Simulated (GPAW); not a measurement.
The system is Al3Au.

```
Au Al
1.0
    -2.02533    2.02533    4.05660
     2.02533   -2.02533    4.05660
     2.02533    2.02533   -4.05660
Au Al
1 3
Cartesian
  0.0000 0.0000 0.0000
  0.0000 0.0000 4.0566
  2.0253 0.0000 2.0283
  0.0000 2.0253 2.0283
```

The cell comes from a database or a generator and needn't be the stable form of this composition.

```yaml
Program: GPAW 26.7.0
Task: relaxation of cell and atoms
Functional: PBEsol
Dispersion: D3(BJ)
Potentials_or_basis: PAW data sets generated in the run's folder for this functional
Cutoff: 600 eV
Basis: pw
k_mesh: 6 × 6 × 6
Occupations: fermi-dirac, width 0.05 eV
Spin: no spin polarisation
```

At the start: pressure -6.0 GPa; volume 16.64 Å³/atom.

Q: How do energy, volume and symmetry change on relaxing?

A: Over 7 steps the energy falls by 20.6 meV/atom and the volume is 15.65 Å³/atom (-6.0 %); space group I4/mmm (No. 139, to 0.05 Å).

The path:
```
step  energy change (eV)  largest force (eV/Å)  pressure (GPa)  volume (Å³)
   1              0.0000                0.0000           -6.04        66.56
   2             -0.0163                0.0000           -5.47        66.11
   3             -0.0804                0.0000            0.72        62.26
   4             -0.0811                0.0000           -0.03        62.66
   5             -0.0812                0.0000            0.00        62.64
   6             -0.0821                0.0000            0.20        62.54
   7             -0.0823                0.0000            0.10        62.59
```

Final structure:
```xyz
4
Lattice="-1.9778 1.9778 4.0005 1.9778 -1.9778 4.0005 1.9778 1.9778 -4.0005" Properties=species:S:1:pos:R:3 pbc="T T T"
Au    0.0000    0.0000    0.0000
Al    0.0000    0.0000    4.0005
Al    1.9778    0.0000    2.0002
Al    0.0000    1.9778    2.0002
```

Caveat: the k mesh is coarse (spacing up to 0.37 Å⁻¹), so the values aren't converged; with this Au data set, volumes or pressures lay over 1.5 % or 2 GPa off other programs in two to four cells of ten; the real-space grid changes only in steps as the cell moves; pairwise dispersion overbinds metals, which lowers pressure and volume.

Run time: the PBEsol+D3(BJ) cell relaxation behind this (4 atoms in its input) needed 3.8 min on one thread of Arm Neoverse V1. The host was shared with other jobs.
